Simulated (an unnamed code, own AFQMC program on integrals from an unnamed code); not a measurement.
**CuF (singlet): AFQMC on the coupled-cluster ladder at distance Cu1–F2 = 3.859 Å, def2-SVP**

Aim: compute CuF (singlet) with auxiliary-field quantum Monte Carlo on the same integrals as coupled cluster, and set the energies side by side.

Computed with the unnamed code, Gaussian basis, and an in-house AFQMC program on its integrals; all values are calculated. Level: def2-SVP, frozen cores.

To be run: PBE (unrestricted); r2SCAN (unrestricted); PBE0 (unrestricted); B3LYP (unrestricted); wB97M-V (unrestricted); B2PLYP (unrestricted); CCSD(T) on RHF; Phaseless AFQMC, CISD trial on RHF; UHF; CCSD(T) on UHF; Phaseless AFQMC, CISD trial on UHF.

4 further runs of the same task are left out: 4 that didn't finish.

## 1. What is computed

The geometry derives from a PBE0/def2-TZVP stationary point (not a proven minimum). One bond is set to the value named and the two fragments are kept rigid.

2 atoms, charge 0, spin multiplicity 1.

Atoms are counted from 1 here; the program's logs count them from 0.

No contacts short enough for the rule that draws bonds.

As a file:

```xyz
2
charge 0, multiplicity 1
Cu    0.0000    0.0000    0.0000
F     0.0000    0.0000    3.8590
```

## 2. PBE (unrestricted)

Input file in.yaml:

```yaml
crystal:
  periodic: [false, false, false]
  atoms:
    - {symbol: Cu, position_ang: [0.000000, 0.000000, 0.000000]}
    - {symbol: F, position_ang: [0.000000, 0.000000, 3.859000]}
basis:
  gaussian: {orbitals: def2-SVP}
magnetization: {spin_polarized: true, initial_magnetization: 0}
hamiltonian: {xc: {name: PBE}}
output: {orbitals: {seedname: orbitals}}
```

Run with:

```sh
> dft run in.yaml --threads 1 --pin off --events-out ev --progress --plain --max-ram 1382MiB
```

What it wrote:

```text
Functional definition: PBE
  name "PBE"
  cite "Perdew, Burke & Ernzerhof, Phys. Rev. Lett. 77, 3865 (1996) doi:10.1103/PhysRevLett.77.3865"
  parent pbe
  parameter kappa = 0.804
  parameter beta = 0.06672455060314922
  exchange = pbe_x(kappa = kappa, mu = beta*pi^2/3)
  correlation = pbe_c(beta = beta)
532 factors; their error is unknown
mean field evaluation 1: about -47326.4561 eV, gradient 4.6e1 eV
mean field evaluation 2: about -46966.1705 eV, gradient 1.1e2 eV
mean field evaluation 4: about -47289.5693 eV, gradient 9.5e1 eV
mean field evaluation 8: about -47335.2751 eV, gradient 7.9e-1 eV
mean field evaluation 16: about -47335.3562 eV, gradient 1.4e0 eV
mean field evaluation 32: about -47335.5339 eV, gradient 2.1e-2 eV
mean field evaluation 64: about -47313.9919 eV, gradient 1.3e1 eV
mean field evaluation 96: about -46966.2395 eV, gradient 1.1e2 eV
mean field evaluation 128: about -47335.2378 eV, gradient 1.3e-3 eV
mean field evaluation 160: about -47335.2768 eV, gradient 2.1e0 eV
mean field evaluation 192: about -47335.1323 eV, gradient 6.9e0 eV
mean field evaluation 224: about -47332.8294 eV, gradient 1.0e1 eV
mean field -47335.53388172 eV, -1739.5487849761 hartree, gradient 2.3e-6 eV, S^2 0.600481; 17 other end points of the search recorded, 0 dependent functions left out
reference -47335.53392686 eV, -1739.5487866348 hartree; 19, 19 occupied and 26, 26 virtual orbitals, 532 factors
Total energy: -47335.53392686 eV, -1739.5487866348 hartree
```

It took 12 s on 1 thread of Arm Neoverse V2, shared host.

From the report: ⟨S²⟩ of the determinant 0.600 (pure singlet: 0.00). The determinant is far from a pure spin state, so its energy mixes those of several spin states (harmless only where they are near-degenerate, as at dissociation).

## 3. r2SCAN (unrestricted)

in.yaml: that of step 2 with these lines changed.

```diff
@@ -8,3 +8,2 @@
 magnetization: {spin_polarized: true, initial_magnetization: 0}
-hamiltonian: {xc: {name: PBE}}
-output: {orbitals: {seedname: orbitals}}
+hamiltonian: {xc: {name: r2SCAN}}
```

The command is unchanged.

What it wrote (excerpt; [...] marks lines left out):

```text
Functional definition: r2SCAN
  name "r2SCAN"
  cite "Furness, Kaplan, Ning, Perdew & Sun, J. Phys. Chem. Lett. 11, 8208 (2020) doi:10.1021/acs.jpclett.0c02405"
  cite "Furness, Kaplan, Ning, Perdew & Sun, J. Phys. Chem. Lett. 11, 9248 (2020) doi:10.1021/acs.jpclett.0c03077"
  parent r2scan
[...]
532 factors; their error is unknown
[...]
mean field -47343.20784927 eV, -1739.8307980819 hartree, gradient 9.2e-6 eV, S^2 0.650051; 16 other end points of the search recorded, 0 dependent functions left out
reference -47343.20787573 eV, -1739.8307990543 hartree; 19, 19 occupied and 26, 26 virtual orbitals, 532 factors
Total energy: -47343.20787573 eV, -1739.8307990543 hartree
```

Wall time 27 s (1 thread of Arm Neoverse V2, shared host).

From the report: ⟨S²⟩ of the determinant 0.650 (pure singlet: 0.00). The determinant is far from a pure spin state, so its energy mixes those of several spin states (harmless only where they are near-degenerate, as at dissociation).

## 4. PBE0 (unrestricted)

in.yaml: that of step 3 with these lines changed.

```diff
@@ -8,2 +8,3 @@
 magnetization: {spin_polarized: true, initial_magnetization: 0}
-hamiltonian: {xc: {name: r2SCAN}}
+hamiltonian: {xc: {name: PBE0}}
+output: {orbitals: {seedname: orbitals}}
```

Launched as before.

What it wrote (excerpt; [...] marks lines left out):

```text
Functional definition: PBE0
  name "PBE0"
  cite "Adamo & Barone, J. Chem. Phys. 110, 6158 (1999) doi:10.1063/1.478522"
  cite "Perdew, Burke & Ernzerhof, Phys. Rev. Lett. 77, 3865 (1996) doi:10.1103/PhysRevLett.77.3865"
  parent pbe
[...]
473 factors; integrals over basis functions are off by at most 1.8e-4 eV
[...]
mean field -47335.73028503 eV, -1739.5560026645 hartree, gradient 5.3e-6 eV, S^2 0.692628; 9 other end points of the search recorded, 0 dependent functions left out
reference -47335.73032165 eV, -1739.5560040103 hartree; 19, 19 occupied and 26, 26 virtual orbitals, 473 factors
Total energy: -47335.73032165 eV, -1739.5560040103 hartree
```

It took 6.5 s on 1 thread of Arm Neoverse V2, shared host.

From the report: ⟨S²⟩ of the determinant 0.693 (pure singlet: 0.00). The determinant is far from a pure spin state, so its energy mixes those of several spin states (harmless only where they are near-degenerate, as at dissociation).

## 5. B3LYP (unrestricted)

in.yaml: that of step 4 with these lines changed.

```diff
@@ -8,3 +8,2 @@
 magnetization: {spin_polarized: true, initial_magnetization: 0}
-hamiltonian: {xc: {name: PBE0}}
-output: {orbitals: {seedname: orbitals}}
+hamiltonian: {xc: {name: B3LYP}}
```

The command is unchanged.

What it wrote (excerpt; [...] marks lines left out):

```text
Functional definition: B3LYP
  name "B3LYP"
  cite "Stephens, Devlin, Chabalowski & Frisch, J. Phys. Chem. 98, 11623 (1994) doi:10.1021/j100096a001"
  cite "Becke, Phys. Rev. A 38, 3098 (1988) doi:10.1103/PhysRevA.38.3098"
  cite "Lee, Yang & Parr, Phys. Rev. B 37, 785 (1988) doi:10.1103/PhysRevB.37.785"
  cite "Vosko, Wilk & Nusair, Can. J. Phys. 58, 1200 (1980) doi:10.1139/p80-159"
[...]
473 factors; integrals over basis functions are off by at most 1.8e-4 eV
[...]
mean field -47346.28017920 eV, -1739.9437041244 hartree, gradient 6.6e-6 eV, S^2 0.673598; 12 other end points of the search recorded, 0 dependent functions left out
reference -47346.28037330 eV, -1739.9437112574 hartree; 19, 19 occupied and 26, 26 virtual orbitals, 473 factors
Total energy: -47346.28037330 eV, -1739.9437112574 hartree
```

It took 11 s on 1 thread of Arm Neoverse V2, shared host.

From the report: ⟨S²⟩ of the determinant 0.674 (pure singlet: 0.00). The determinant is far from a pure spin state, so its energy mixes those of several spin states (harmless only where they are near-degenerate, as at dissociation).

## 6. wB97M-V (unrestricted)

in.yaml: that of step 5 with these lines changed.

```diff
@@ -8,2 +8,3 @@
 magnetization: {spin_polarized: true, initial_magnetization: 0}
-hamiltonian: {xc: {name: B3LYP}}
+hamiltonian: {xc: {name: wB97M-V}}
+output: {orbitals: {seedname: orbitals}}
```

The command is unchanged.

What it wrote (excerpt; [...] marks lines left out):

```text
Functional definition: wB97M-V
  name "wB97M-V"
  cite "Mardirossian & Head-Gordon, J. Chem. Phys. 144, 214110 (2016) doi:10.1063/1.4952647"
  cite "Becke, J. Chem. Phys. 107, 8554 (1997) doi:10.1063/1.475007"
  cite "Vydrov & Van Voorhis, J. Chem. Phys. 133, 244103 (2010) doi:10.1063/1.3521275"
  # Of w^i u^j: cxij and so on, Table III.
[...]
  gx(w, u) = 1 - cx + cx01*u + cx10*w
  gss(w, u) = css00 + css04*u^4 + css10*w + css20*w^2 + css43*w^4*u^3
  gos(w, u) = cos00 + cos10*w + (cos20 + cos21*u)*w^2 + (cos60 + cos61*u)*w^6
[...]
      + integral(e_c_pw_mod_opposite_spin*gos(b97_w_opposite, b97_u_opposite)) + vv10(b, c)
473 factors; integrals over basis functions are off by at most 1.8e-4 eV
77 factors; integrals over basis functions are off by at most 1.3e-4 eV
[...]
mean field -47341.31579409 eV, -1739.7612663366 hartree, gradient 3.4e-6 eV, S^2 0.758800; 10 other end points of the search recorded, 0 dependent functions left out
reference -47341.31583923 eV, -1739.7612679951 hartree; 19, 19 occupied and 26, 26 virtual orbitals, 473 factors
Total energy: -47341.31583923 eV, -1739.7612679951 hartree
```

Run time: 44 s. Hardware: 1 thread of Arm Neoverse V2, shared host.

From the report: ⟨S²⟩ of the determinant 0.759 (pure singlet: 0.00). The determinant is far from a pure spin state, so its energy mixes those of several spin states (harmless only where they are near-degenerate, as at dissociation).

## 7. B2PLYP (unrestricted)

in.yaml: that of step 6 with these lines changed.

```diff
@@ -8,3 +8,3 @@
 magnetization: {spin_polarized: true, initial_magnetization: 0}
-hamiltonian: {xc: {name: wB97M-V}}
-output: {orbitals: {seedname: orbitals}}
+hamiltonian: {xc: {name: B2PLYP}}
+correlation: {electrons: outside_noble_gas}
```

Same command.

What it wrote (excerpt; [...] marks lines left out):

```text
Functional definition: B2PLYP
  name "B2PLYP"
  cite "Grimme, J. Chem. Phys. 124, 034108 (2006) doi:10.1063/1.2148954"
  cite "Becke, Phys. Rev. A 38, 3098 (1988) doi:10.1103/PhysRevA.38.3098"
  cite "Lee, Yang & Parr, Phys. Rev. B 37, 785 (1988) doi:10.1103/PhysRevB.37.785"
[...]
473 factors; integrals over basis functions are off by at most 1.8e-4 eV
[...]
mean field -47329.88427543 eV, -1739.3411657742 hartree, gradient 3.0e-6 eV, S^2 0.897897; 11 other end points of the search recorded, 0 dependent functions left out
10 core orbitals not correlated: weight in the atoms' cores, before any rotation towards them, 1.000 or more for the frozen orbitals, at most 0.000 for the correlated occupied ones
reference -47329.88439838 eV, -1739.3411702925 hartree; 9, 9 occupied and 26, 26 virtual orbitals, 473 factors
second order -13.88192501 eV of doubles, -0.00000000 eV of singles
Total energy: -47333.63251813 eV, -1739.4789111529 hartree
```

It took 11 s on 1 thread of Arm Neoverse V2, shared host.

From the report: ⟨S²⟩ of the determinant 0.898 (pure singlet: 0.00). The determinant is far from a pure spin state, so its energy mixes those of several spin states (harmless only where they are near-degenerate, as at dissociation).

## 8. CCSD(T) on RHF

Input file in.yaml:

```yaml
crystal:
  periodic: [false, false, false]
  atoms:
    - {symbol: Cu, position_ang: [0.000000, 0.000000, 0.000000]}
    - {symbol: F, position_ang: [0.000000, 0.000000, 3.859000]}
basis:
  gaussian: {orbitals: def2-SVP}
magnetization: {spin_polarized: false}
correlation: {method: ccsd_t, electrons: outside_noble_gas, hamiltonian_folder: ham}
```

Same command.

What it wrote (excerpt; [...] marks lines left out):

```text
Functional definition: HF
  name "HF"
  cite "Fock, Z. Phys. 61, 126 (1930) doi:10.1007/BF01340294"
  parent pbe
[...]
473 factors; integrals over basis functions are off by at most 1.8e-4 eV
[...]
mean field -47290.34108435 eV, -1737.8879803053 hartree, gradient 4.4e-6 eV, S^2 0.000000; 0 other end points of the search recorded, 0 dependent functions left out; unrestricted orbitals would lower it
[...]
unrestricted determinant -47292.64986763 eV, -1737.9728265261 hartree, S^2 0.9955
10 core orbitals not correlated: weight in the atoms' cores, before any rotation towards them, 1.000 or more for the frozen orbitals, at most 0.000 for the correlated occupied ones
reference -47290.34108435 eV, -1737.8879803053 hartree; 9, 9 occupied and 26, 26 virtual orbitals, 473 factors
second order -13.02614415 eV of doubles, -0.00000000 eV of singles
cycle   1  -11.36434735 eV  change     1.7e0 eV  update   4.2e-1
[...]
cycle  27  -12.73609529 eV  change   -2.1e-6 eV  update   1.5e-5
perturbative correction -4.30775679 eV, -0.1583071422 hartree
WARN: the results are in doubt because among natural orbitals full CI differs from the method by +3.167 eV
Total energy: -47307.38493643 eV, -1738.5143303167 hartree
In doubt: among natural orbitals full CI differs from the method by +3.167 eV
```

Run time: 0.81 s. Hardware: 1 thread of Arm Neoverse V2, shared host.

From the report: correlation -17.0439 eV; T1 0.172; largest double amplitude 0.78. Mind the lines of doubt at the end of the log.

This run also writes the integrals to the folder ham.

(Continued in part 2 of 2.)
